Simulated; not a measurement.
# C₂H₆ClInO: a spread of methods and bases

Aim: run C₂H₆ClInO under a spread of inputs, and see what each costs and gives.

Computed with an electronic-structure code, Gaussian basis. Level: the settings change from run to run.

1 further run of the same task is left out (for a known fault of the program).

**1. The relaxed structure**

The structure was relaxed beforehand with PBE0-D4 in a triple-zeta def2 set. In takes a core potential in def2 sets; no spin-orbit term is included.

11 atoms, charge 0, spin multiplicity 1.

Atoms are counted from 1 here; the program's logs count them from 0.

Bond lengths: C1–C2 1.520 Å, C1–H6 1.092 Å, C1–H7 1.092 Å, C1–H8 1.095 Å, C2–In3 2.149 Å, C2–H9 1.093 Å, C2–H10 1.093 Å, In3–O4 1.979 Å, In3–Cl5 2.335 Å, O4–H11 0.960 Å. Angles: C2–C1–H6 112.0°, C2–C1–H7 112.0°, C2–C1–H8 110.6°, H6–C1–H7 107.0°, H6–C1–H8 107.5°, H7–C1–H8 107.5°, C1–C2–In3 113.1°, C1–C2–H9 111.8°, C1–C2–H10 111.8°, In3–C2–H9 106.4°, In3–C2–H10 106.4°, H9–C2–H10 106.7°, C2–In3–O4 132.6°, C2–In3–Cl5 119.2°, O4–In3–Cl5 108.2°, In3–O4–H11 113.3°.

**2. B2GP-PLYP/def2-TZVPP**

Options: coordinates scaled by 1.05, density fitting with def2-universal-jkfit.

in.yaml reads:

```yaml
crystal:
  periodic: [false, false, false]
  atoms:
    - {symbol: C, position_ang: [-0.977205, 0.614463, 1.397654]}
    - {symbol: C, position_ang: [0.292512, -0.168836, 0.829778]}
    - {symbol: In, position_ang: [0.354610, -0.239454, -1.424346]}
    - {symbol: O, position_ang: [1.700532, -1.074876, -2.768441]}
    - {symbol: Cl, position_ang: [-1.440873, 0.831933, -2.704902]}
    - {symbol: H, position_ang: [-1.002900, 1.704154, 1.042917]}
    - {symbol: H, position_ang: [-1.962497, 0.131676, 1.065936]}
    - {symbol: H, position_ang: [-0.966343, 0.624700, 2.546783]}
    - {symbol: H, position_ang: [1.277551, 0.313571, 1.166724]}
    - {symbol: H, position_ang: [0.317962, -1.258130, 1.189425]}
    - {symbol: H, position_ang: [2.475220, -1.539051, -2.320105]}
basis:
  gaussian: {orbitals: def2-TZVPP, fitting: {mean_field: def2-universal-jkfit}}
hamiltonian: {xc: {name: B2GP-PLYP}}
```

The run is started by

```
$ dft run in.yaml --threads 4 --pin off --events-out ev --progress --plain --max-ram 10444MiB
```

The program printed:

```text
Functional definition: B2GP-PLYP
  name "B2GP-PLYP"
  cite "Karton, Tarnopolsky, Lamère, Schatz & Martin, J. Phys. Chem. A 112, 12868 (2008) doi:10.1021/jp801805p"
  cite "Becke, Phys. Rev. A 38, 3098 (1988) doi:10.1103/PhysRevA.38.3098"
  cite "Lee, Yang & Parr, Phys. Rev. B 37, 785 (1988) doi:10.1103/PhysRevB.37.785"
  parameter a = 0.65
  parameter c = 0.36
  exchange = (1 - a)*b88_x + a*exact_x
  correlation = (1 - c)*lyp_c + c*(mp2_os + mp2_ss)
681 factors; integrals over basis functions are off by at most 1.4e0 eV
mean field evaluation 1: about -21883.2089 eV, gradient 6.0e1 eV
mean field evaluation 2: about -21883.2097 eV, gradient 6.0e1 eV
mean field evaluation 4: about -21890.3297 eV, gradient 1.0e1 eV
mean field evaluation 8: about -21890.5593 eV, gradient 5.1e-2 eV
mean field evaluation 16: about -21890.5593 eV, gradient 4.3e-5 eV
mean field -21890.55927763 eV, -804.4632154989 hartree, gradient 5.5e-6 eV, S^2 0.000000; 0 other end points of the search recorded, 0 dependent functions left out
12 core orbitals not correlated: weight in the atoms' cores, before any rotation towards them, 1.000 or more for the frozen orbitals, at most 0.000 for the correlated occupied ones
reference -21890.55943422 eV, -804.4632212536 hartree; 20, 20 occupied and 237, 237 virtual orbitals, 681 factors
second order -33.75843311 eV of doubles, -0.00000000 eV of singles
Total energy: -21902.71247014 eV, -804.9098370859 hartree
```

It took 4.1 s on 4 threads of AMD EPYC 7B13, shared host.

**3. RPA/def2-SVP**

in.yaml reads:

```yaml
crystal:
  periodic: [false, false, false]
  atoms:
    - {symbol: C, position_ang: [-0.930671, 0.585203, 1.331099]}
    - {symbol: C, position_ang: [0.278583, -0.160796, 0.790265]}
    - {symbol: In, position_ang: [0.337724, -0.228051, -1.356520]}
    - {symbol: O, position_ang: [1.619554, -1.023691, -2.636611]}
    - {symbol: Cl, position_ang: [-1.372260, 0.792317, -2.576097]}
    - {symbol: H, position_ang: [-0.955143, 1.623004, 0.993254]}
    - {symbol: H, position_ang: [-1.869045, 0.125406, 1.015177]}
    - {symbol: H, position_ang: [-0.920327, 0.594952, 2.425507]}
    - {symbol: H, position_ang: [1.216715, 0.298639, 1.111166]}
    - {symbol: H, position_ang: [0.302821, -1.198219, 1.132786]}
    - {symbol: H, position_ang: [2.357352, -1.465763, -2.209624]}
basis:
  gaussian: {orbitals: def2-SVP}
hamiltonian: {xc: {name: HF}}
correlation: {method: rpa}
```

Same command.

The program printed:

```text
Functional definition: HF
  name "HF"
  cite "Fock, Z. Phys. 61, 126 (1930) doi:10.1007/BF01340294"
  parent pbe
  exchange = exact_x
  correlation = 0
1229 factors; integrals over basis functions are off by at most 1.4e-3 eV
mean field evaluation 1: about -21835.2987 eV, gradient 4.4e1 eV
mean field evaluation 2: about -21835.3181 eV, gradient 4.4e1 eV
mean field evaluation 4: about -21839.6640 eV, gradient 3.9e0 eV
mean field evaluation 8: about -21839.7138 eV, gradient 2.8e-4 eV
mean field -21839.71384518 eV, -802.5946803205 hartree, gradient 2.4e-6 eV, S^2 0.000000; 0 other end points of the search recorded, 0 dependent functions left out
12 core orbitals not correlated: weight in the atoms' cores, before any rotation towards them, 1.000 or more for the frozen orbitals, at most 0.000 for the correlated occupied ones
reference -21839.71384518 eV, -802.5946803205 hartree; 20, 20 occupied and 84, 84 virtual orbitals, 1229 factors
Total energy: -21861.50054620 eV, -803.3953268157 hartree
```

Wall time 1.9 s (4 threads of AMD EPYC 7B13, shared host).

**4. B97/ANO-RCC-VTZP**

Changes to in.yaml since step 3:

```diff
@@ -15,4 +15,4 @@
 basis:
-  gaussian: {orbitals: def2-SVP}
-hamiltonian: {xc: {name: HF}}
-correlation: {method: rpa}
+  gaussian: {orbitals: ANO-RCC-VTZP}
+hamiltonian: {xc: {name: B97}}
+output: {forces: true}
```

Launched as before.

The program printed (excerpt; [...] marks lines left out):

```text
Functional definition: B97
  name "B97"
  cite "Becke, J. Chem. Phys. 107, 8554 (1997) doi:10.1063/1.475007"
[...]
      + integral(e_c_pw_opposite_spin*poly(b97_u_opposite, cos0, cos1, cos2))
2062 factors; their error is unknown
[...]
mean field -176808.59237076 eV, -6497.5959244572 hartree, gradient 2.6e-5 eV, S^2 0.000000; 0 other end points of the search recorded, 0 dependent functions left out
[...]
reference -176808.59242108 eV, -6497.5959263063 hartree; 46, 46 occupied and 230, 230 virtual orbitals, 2062 factors
Total energy: -176808.59242108 eV, -6497.5959263063 hartree
Relativity: scalar
Atom 0 at    -0.930671     0.585203     1.331099 Å, force    -0.233671     0.144039     0.117903 eV/Å
Atom 1 at     0.278583    -0.160796     0.790265 Å, force     0.227304    -0.137145     0.126618 eV/Å
Atom 2 at     0.337724    -0.228051    -1.356520 Å, force     0.012190    -0.005015     0.116927 eV/Å
Atom 3 at     1.619554    -1.023691    -2.636611 Å, force     0.202143    -0.125942    -0.199334 eV/Å
Atom 4 at    -1.372260     0.792317    -2.576097 Å, force    -0.235439     0.139945    -0.192712 eV/Å
Atom 5 at    -0.955143     1.623004     0.993254 Å, force    -0.001919     0.017561     0.005764 eV/Å
Atom 6 at    -1.869045     0.125406     1.015177 Å, force    -0.016551    -0.005885     0.006223 eV/Å
Atom 7 at    -0.920327     0.594952     2.425507 Å, force    -0.006377     0.004105     0.022756 eV/Å
Atom 8 at     1.216715     0.298639     1.111166 Å, force     0.011525     0.000807     0.008672 eV/Å
Atom 9 at     0.302821    -1.198219     1.132786 Å, force     0.004809    -0.010453     0.009128 eV/Å
Atom 10 at     2.357352    -1.465763    -2.209624 Å, force     0.035988    -0.022018    -0.021944 eV/Å
Dipole moment:     0.361189    -0.206181     0.931206 e Å
```

Wall time 25 s (4 threads of AMD EPYC 7B13, shared host); peak memory 1.6 GiB.

Largest force 0.335 eV/Å, dipole 4.90 D.

**5. HSE06/def2-SVP**

Options: D4 dispersion.

Changes to in.yaml since step 4:

```diff
@@ -15,4 +15,4 @@
 basis:
-  gaussian: {orbitals: ANO-RCC-VTZP}
-hamiltonian: {xc: {name: B97}}
+  gaussian: {orbitals: def2-SVP}
+hamiltonian: {xc: {name: HSE06}, dispersion: d4}
 output: {forces: true}
```

The command is unchanged.

The program printed (excerpt; [...] marks lines left out):

```text
Functional definition: HSE06
  name "HSE06"
  cite "Heyd, Scuseria & Ernzerhof, J. Chem. Phys. 118, 8207 (2003) doi:10.1063/1.1564060"
  cite "Krukau, Vydrov, Izmaylov & Scuseria, J. Chem. Phys. 125, 224106 (2006) doi:10.1063/1.2404663"
  cite "Heyd & Scuseria, J. Chem. Phys. 120, 7274 (2004) doi:10.1063/1.1668634"
  cite "Ernzerhof & Perdew, J. Chem. Phys. 109, 3313 (1998) doi:10.1063/1.476928"
  cite "Perdew, Burke & Ernzerhof, Phys. Rev. Lett. 77, 3865 (1996) doi:10.1103/PhysRevLett.77.3865"
  parent pbe
[...]
  # The whole range is PBE's own exchange, as in plane waves. The composition of these papers is wPBEh.
[...]
1229 factors; integrals over basis functions are off by at most 1.4e-3 eV
102 factors; integrals over basis functions are off by at most 2.8e-7 eV
[...]
Atom 1 at     0.278583    -0.160796     0.790265 Å, force    -0.252433     0.153152    -0.055041 eV/Å
Atom 2 at     0.337724    -0.228051    -1.356520 Å, force     0.030144    -0.014146     0.235811 eV/Å
Atom 3 at     1.619554    -1.023691    -2.636611 Å, force     0.082583    -0.054780    -0.301106 eV/Å
Atom 4 at    -1.372260     0.792317    -2.576097 Å, force    -0.243853     0.145527    -0.158331 eV/Å
Atom 5 at    -0.955143     1.623004     0.993254 Å, force    -0.013856     0.290469    -0.083504 eV/Å
Atom 6 at    -1.869045     0.125406     1.015177 Å, force    -0.265854    -0.121887    -0.077390 eV/Å
Atom 7 at    -0.920327     0.594952     2.425507 Å, force    -0.013402     0.012291     0.289180 eV/Å
Atom 8 at     1.216715     0.298639     1.111166 Å, force     0.274544     0.127090     0.079078 eV/Å
Atom 9 at     0.302821    -1.198219     1.132786 Å, force     0.013605    -0.300597     0.085437 eV/Å
Atom 10 at     2.357352    -1.465763    -2.209624 Å, force     0.156732    -0.093992     0.075783 eV/Å
Dipole moment:     0.388612    -0.223523     0.883881 e Å
```

It took 2.1 s on 4 threads of AMD EPYC 7B13, shared host.

Largest force 0.325 eV/Å, dipole 4.76 D.

**6. B97/def2-SVP**

Options: a grid of angular degree 11.

Changes to in.yaml since step 5:

```diff
@@ -15,4 +15,3 @@
 basis:
-  gaussian: {orbitals: def2-SVP}
-hamiltonian: {xc: {name: HSE06}, dispersion: d4}
-output: {forces: true}
+  gaussian: {orbitals: def2-SVP, final_grid: {core_spheres: 5, valence_spheres: 4, degree: 11}}
+hamiltonian: {xc: {name: B97}}
```

Same command.

The program printed (excerpt; [...] marks lines left out):

```text
Functional definition: B97
  name "B97"
  cite "Becke, J. Chem. Phys. 107, 8554 (1997) doi:10.1063/1.475007"
[...]
      + integral(e_c_pw_opposite_spin*poly(b97_u_opposite, cos0, cos1, cos2))
1229 factors; integrals over basis functions are off by at most 1.4e-3 eV
[...]
mean field -21907.44872535 eV, -805.0838912545 hartree, gradient 1.4e-5 eV, S^2 0.000000; 0 other end points of the search recorded, 0 dependent functions left out
reference -21907.44875322 eV, -805.0838922786 hartree; 32, 32 occupied and 84, 84 virtual orbitals, 1229 factors
Total energy: -21907.44875322 eV, -805.0838922786 hartree
```

Wall time 1.2 s (4 threads of AMD EPYC 7B13, shared host).

**7. PBEsol/ANO-RCC-VTZP**


in.yaml reads:

```yaml
crystal:
  periodic: [false, false, false]
  atoms:
    - {symbol: C, position_ang: [-0.888505, 0.381799, 1.321150]}
    - {symbol: C, position_ang: [0.188893, -0.296714, 0.706863]}
    - {symbol: In, position_ang: [0.421678, -0.207211, -1.553267]}
    - {symbol: O, position_ang: [1.625850, -1.039007, -2.677740]}
    - {symbol: Cl, position_ang: [-1.253237, 0.869992, -2.544148]}
    - {symbol: H, position_ang: [-0.928447, 1.556190, 0.884053]}
    - {symbol: H, position_ang: [-1.774501, 0.144199, 1.011819]}
    - {symbol: H, position_ang: [-0.845873, 0.550617, 2.288243]}
    - {symbol: H, position_ang: [1.276606, 0.398135, 1.233195]}
    - {symbol: H, position_ang: [0.272591, -1.036375, 1.301111]}
    - {symbol: H, position_ang: [2.487435, -1.480227, -2.191456]}
basis:
  gaussian: {orbitals: ANO-RCC-VTZP}
hamiltonian: {xc: {name: PBEsol}}
output: {forces: true}
```

Same command.

The program printed (excerpt; [...] marks lines left out):

```text
Functional definition: PBEsol
  name "PBEsol"
  cite "Perdew et al., Phys. Rev. Lett. 100, 136406 (2008) doi:10.1103/PhysRevLett.100.136406"
  cite "Perdew, Burke & Ernzerhof, Phys. Rev. Lett. 77, 3865 (1996) doi:10.1103/PhysRevLett.77.3865"
  parent pbesol
[...]
1935 factors; their error is unknown
[...]
mean field -176679.30666221 eV, -6492.8447623008 hartree, gradient 4.0e-5 eV, S^2 0.000000; 0 other end points of the search recorded, 0 dependent functions left out
[...]
reference -176679.30675326 eV, -6492.8447656469 hartree; 46, 46 occupied and 230, 230 virtual orbitals, 1935 factors
Total energy: -176679.30675326 eV, -6492.8447656469 hartree
Relativity: scalar
Atom 0 at    -0.888505     0.381799     1.321150 Å, force     1.756719     6.882406    -4.289637 eV/Å
Atom 1 at     0.188893    -0.296714     0.706863 Å, force     4.789295     6.293072    -3.073503 eV/Å
Atom 2 at     0.421678    -0.207211    -1.553267 Å, force    -1.383202     0.274753     4.541387 eV/Å
Atom 3 at     1.625850    -1.039007    -2.677740 Å, force     5.438946    -3.027484    -0.566331 eV/Å
Atom 4 at    -1.253237     0.869992    -2.544148 Å, force    -1.202899     0.876002    -0.828810 eV/Å
Atom 5 at    -0.928447     1.556190     0.884053 Å, force     0.087319    -2.246004     1.031306 eV/Å
Atom 6 at    -1.774501     0.144199     1.011819 Å, force    -5.726505    -2.177996    -1.592833 eV/Å
Atom 7 at    -0.845873     0.550617     2.288243 Å, force     0.327533     0.347605     5.216940 eV/Å
Atom 8 at     1.276606     0.398135     1.233195 Å, force    -2.452924    -1.851066    -1.886122 eV/Å
Atom 9 at     0.272591    -1.036375     1.301111 Å, force     1.437551    -6.911523     3.138847 eV/Å
Atom 10 at     2.487435    -1.480227    -2.191456 Å, force    -3.071832     1.540235    -1.691244 eV/Å
Dipole moment:     0.377083    -0.212374     0.528942 e Å
```

Run time: 11 s. Hardware: 4 threads of AMD EPYC 7B13, shared host; peak memory 0.71 GiB.

Largest force 8.484 eV/Å, dipole 3.28 D.

**8. The runs in one table**

| level | charge | multiplicity | geometry | functions | energy (eV) | time |
| --- | --- | --- | --- | --- | --- | --- |
| B2GP-PLYP/def2-TZVPP | 0 | 1 | scaled | 269 | -21902.712 | 4.1 s |
| RPA/def2-SVP | 0 | 1 | relaxed | 116 | -21861.501 | 1.9 s |
| B97/ANO-RCC-VTZP | 0 | 1 | relaxed | 276 | -176808.592 | 25 s |
| HSE06/def2-SVP | 0 | 1 | relaxed | 116 | -21900.670 | 2.1 s |
| B97/def2-SVP | 0 | 1 | relaxed | 116 | -21907.449 | 1.2 s |
| PBEsol/ANO-RCC-VTZP | 0 | 1 | shaken | 276 | -176679.307 | 11 s |

**9. Summary of results**

```
                                         quantity                   value
                                             runs                       6
                                         quickest     B97/def2-SVP, 1.2 s
                                          slowest  B97/ANO-RCC-VTZP, 25 s
spread of total energies, same state and geometry             154947.1 eV
                  dipole, same state and geometry          4.76 to 4.90 D
```

B97/ANO-RCC-VTZP took 21 times as long as B97/def2-SVP. The jobs differ in tasks and options as well as level. Total energies at one charge and spin differ by 154947 eV between levels, so only differences within one level mean anything. Some of these runs are scalar-relativistic and others not, which shifts the totals of all-electron atoms past neon by eV; core potentials, where a basis has them, take the core out of the total altogether. At the PBE0-D4/def2-TZVP geometry and in the same state, runs without warnings or point charges leave forces up to 0.33 eV/Å (B97/ANO-RCC-VTZP), against 8.5 eV/Å where the atoms were moved.
